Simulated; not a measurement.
# ZnCu3: a test of stability by relaxation

Aim: for ZnCu3, break the symmetry and see whether a relaxation comes back.

Method: DFT PBEsol, scalar-relativistic, plane waves, PAW.

1 further run of the same task is left out (set aside as unsound or not needed).

## (1) Starting point

Symmetry: P-6m2, No. 187, hexagonal system. Conventional cell: a = 2.565 Å, b = 2.565 Å, c = 8.290 Å, α = 90.00°, β = 90.00°, γ = 120.00°. Around Zn (site symmetry -6m2) lie 6 Zn at 2.57 Å and 6 Cu at 2.58 Å. Cu (site symmetry -6m2) is surrounded by 12 Cu at 2.52 to 2.57 Å. Around Cu (site symmetry 3m) lie 9 Cu at 2.52 to 2.57 Å and 3 Zn at 2.58 Å.

Structure file:

```cif
data_structure
_symmetry_space_group_name_H-M 'P-6m2'
_symmetry_Int_Tables_number 187
_cell_length_a 2.5653
_cell_length_b 2.5653
_cell_length_c 8.2904
_cell_angle_alpha 90.000
_cell_angle_beta 90.000
_cell_angle_gamma 120.000
_cell_volume 47.25
loop_
_atom_site_label
_atom_site_type_symbol
_atom_site_symmetry_multiplicity
_atom_site_Wyckoff_symbol
_atom_site_fract_x
_atom_site_fract_y
_atom_site_fract_z
_atom_site_occupancy
Zn1 Zn 1 e 0.66667 0.33333 0.00000 1
Cu1 Cu 1 f 0.66667 0.33333 0.50000 1
Cu2 Cu 2 h 0.33333 0.66667 0.25457 1
```

It goes back to an entry of the Materials Project, which need not be the stable form.

This cell was relaxed beforehand with the same method: volume 11.81 Å³/atom, gap on the mesh none (metal).

## (2) Zero of energy

The reference gives a free energy of -23047.3331 eV, pressure 0.03 GPa, largest force 0.006 eV/Å and gap on the mesh none (metal). It was computed beforehand with the settings of the runs below.

## (3) The disturbance

Cell sheared at random, sigma 0.06, atoms nudged by 0.01 Å. Displacements in the unstrained cell, with the mean shift removed:

```
atom  ux (Å)  uy (Å)  uz (Å)
 Zn1   0.005  -0.012  -0.018
 Cu2  -0.003   0.011   0.024
 Cu3   0.000   0.007   0.001
 Cu4  -0.002  -0.006  -0.007
```

Strain (xx, yy, zz, yz, xz, xy; engineering shear): (-0.0203, 0.0993, -0.0790, -0.0713, -0.0392, 0.0531).

## (4) The disturbed cell, one point

input.yaml reads:

```yaml
crystal:
  lattice:
    - [2.513153149, 0.0681228214, -0.0502860564]
    - [-1.1975804806, 2.4081721381, -0.0540399954]
    - [-0.1625149308, -0.2954929602, 7.6354466926]
  atoms:
    - { symbol: Zn, position: [0.6658247556, 0.3281073483, -0.0021764278] }
    - { symbol: Cu, position: [0.6679930859, 0.3383144209, 0.5028619092] }
    - { symbol: Cu, position: [0.3349693606, 0.6696586348, 0.2546865946] }
    - { symbol: Cu, position: [0.331212798, 0.663919596, 0.744627924] }
basis:
  ecutwfc: 420
kpoints:
  mp_grid: { grid: [18, 18, 4] }
hamiltonian:
  xc: pbesol
scf:
  occupations: { method: gaussian, width: 0.15 }
output:
  forces: true
  stress: true
  eigenvalues: true
```

The run is started by

```console
$ dft run input.yaml --threads 2 --pin off --max-ram 5120MiB --backend cpu --events-out ev --progress --plain --runs-dir out
```

The program printed, shortened:

```text
Warning: RAYON_NUM_THREADS=2 ignored (pool sized by the plan → 2); use --threads N
[...]
Pseudopotentials: kind: paw
Pseudopotential: Zn, paw, valence charge 12, recommended cutoff 420 eV (normal), Zn.paw
Pseudopotential: Cu, paw, valence charge 19, recommended cutoff 420 eV (normal), Cu.paw
Functional definition: PBEsol
[...]
Crystal: 4 atoms, lattice volume = 46.756 Å³
Basis set: ecut = 420 eV, 931 PW (Γ), exchange–correlation on 36×36×108 points (8 copies of the dense FFT grid, shifted against one another)
Bands: 42, of which v1, the nominal top of the filled ones, is band 35 counted from 1 (34 counted from 0)
Symmetry: 1 space group operations
Space group: P1 (ITA 1), of the structure as read, at distance tolerance 3.6e-5 Å
k-points: 652 of 1296 (time reversal used)
[...]
SCF iter   1: F=—  HF=-23046.941139 eV  |F-HF|=—  |Δ(HF+E_count)|=         —  Δρ=1.95e-2  dr2=9.56e-2  ethr=1.77e-3  ⟨swp⟩=5.3  Hψ=95143  notcnv=0  defer=93
[...]
SCF iter   9: F=-23046.920366 eV  HF=-23046.920366 eV  |F-HF|=5.38e-8  |Δ(HF+E_count)|=   4.84e-9  Δρ=1.07e-5  dr2=4.33e-8  ethr=1.45e-10  ⟨swp⟩=8.1  Hψ=124772  notcnv=0
[...]
SCF converged after 9 iterations
Free energy (F): -23046.920366 eV
[...]
E sigma→0 (E₀):  -23046.914178 eV
Entropy (-TS):   -0.012375 eV (-3.094 meV/atom)
Fermi energy:    16.419538 eV
[...]
--- Forces (eV/Å), atoms counted from 1 ---
  atom   1  Zn     0.10840742    -0.21777080     0.07632471
  atom   2  Cu     0.10237631    -0.46706960    -0.52376315
  atom   3  Cu    -0.12431896     0.28820852    -0.00302584
  atom   4  Cu    -0.08645245     0.39661042     0.45048674
[...]
--- Stress (GPa, compression-positive) ---
        7.212576      -1.095623       3.151029
       -1.095623      -5.603261       6.282837
        3.151029       6.282837      17.653731
  P = ⅓ Tr σ = 6.4210 GPa (64.210 kbar)
--- Band table (eV; the first three rows and the last of 652) ---
[...]
```

Wall time 64 s (2 threads of Arm Neoverse V1, shared host); peak memory 1.1 GiB.

## (5) Variant: mp_grid.grid [14, 14, 3]

input.yaml: that of step 4 with these lines changed.

```diff
@@ -13,3 +13,3 @@
 kpoints:
-  mp_grid: { grid: [18, 18, 4] }
+  mp_grid: { grid: [14, 14, 3] }
 hamiltonian:
@@ -20,3 +20,3 @@
   forces: true
+  eigenvalues: true
   stress: true
-  eigenvalues: true
```

The run is started by

```console
$ dft run input.yaml --threads 2 --pin off --max-ram 5120MiB --backend cpu --events-out ev --progress --plain --runs-dir out
```

The program printed, shortened:

```text
Warning: RAYON_NUM_THREADS=2 ignored (pool sized by the plan → 2); use --threads N
[...]
Pseudopotentials: kind: paw
Pseudopotential: Zn, paw, valence charge 12, recommended cutoff 420 eV (normal), Zn.paw
Pseudopotential: Cu, paw, valence charge 19, recommended cutoff 420 eV (normal), Cu.paw
Functional definition: PBEsol
[...]
Crystal: 4 atoms, lattice volume = 46.756 Å³
Basis set: ecut = 420 eV, 931 PW (Γ), exchange–correlation on 36×36×108 points (8 copies of the dense FFT grid, shifted against one another)
Bands: 42, of which v1, the nominal top of the filled ones, is band 35 counted from 1 (34 counted from 0)
Symmetry: 1 space group operations
Space group: P1 (ITA 1), of the structure as read, at distance tolerance 3.6e-5 Å
k-points: 296 of 588 (time reversal used)
[...]
SCF iter   1: F=—  HF=-23046.933989 eV  |F-HF|=—  |Δ(HF+E_count)|=         —  Δρ=1.95e-2  dr2=9.56e-2  ethr=1.77e-3  ⟨swp⟩=5.4  Hψ=43235  notcnv=0  defer=38
[...]
SCF iter   9: F=-23046.913171 eV  HF=-23046.913171 eV  |F-HF|=4.91e-8  |Δ(HF+E_count)|=   2.15e-9  Δρ=1.06e-5  dr2=3.71e-8  ethr=1.45e-10  ⟨swp⟩=8.1  Hψ=56800  notcnv=0
[...]
SCF converged after 9 iterations
Free energy (F): -23046.913171 eV
[...]
E sigma→0 (E₀):  -23046.905915 eV
Entropy (-TS):   -0.014513 eV (-3.628 meV/atom)
Fermi energy:    16.417561 eV
[...]
--- Forces (eV/Å), atoms counted from 1 ---
  atom   1  Zn     0.10392254    -0.21667037     0.07330220
  atom   2  Cu     0.09627222    -0.46882131    -0.52475802
  atom   3  Cu    -0.12049691     0.28682339     0.00394354
  atom   4  Cu    -0.07969169     0.39864777     0.44752744
[...]
--- Stress (GPa, compression-positive) ---
        7.200880      -0.698140       3.064284
       -0.698140      -5.457942       6.091092
        3.064284       6.091092      17.596388
  P = ⅓ Tr σ = 6.4464 GPa (64.464 kbar)
--- Band table (eV; the first three rows and the last of 296) ---
[...]
```

Run time: 29 s. Hardware: 2 threads of Arm Neoverse V1, shared host; peak memory 0.64 GiB.

```
    run     ending  energy change  pressure (GPa)  gap (eV)  force (eV/Å)  cycles  time
 step 4  converged              0             6.4      0.00          0.71       9  64 s
variant  converged  +1.8 meV/atom             6.4      0.00          0.71       9  29 s
```

Changing the k-point mesh moves the energy by +1.8 meV/atom. The energy is not variational in the mesh, so the sign tells nothing. Cost: 29 s against 64 s.

[end of part 1 of 2]
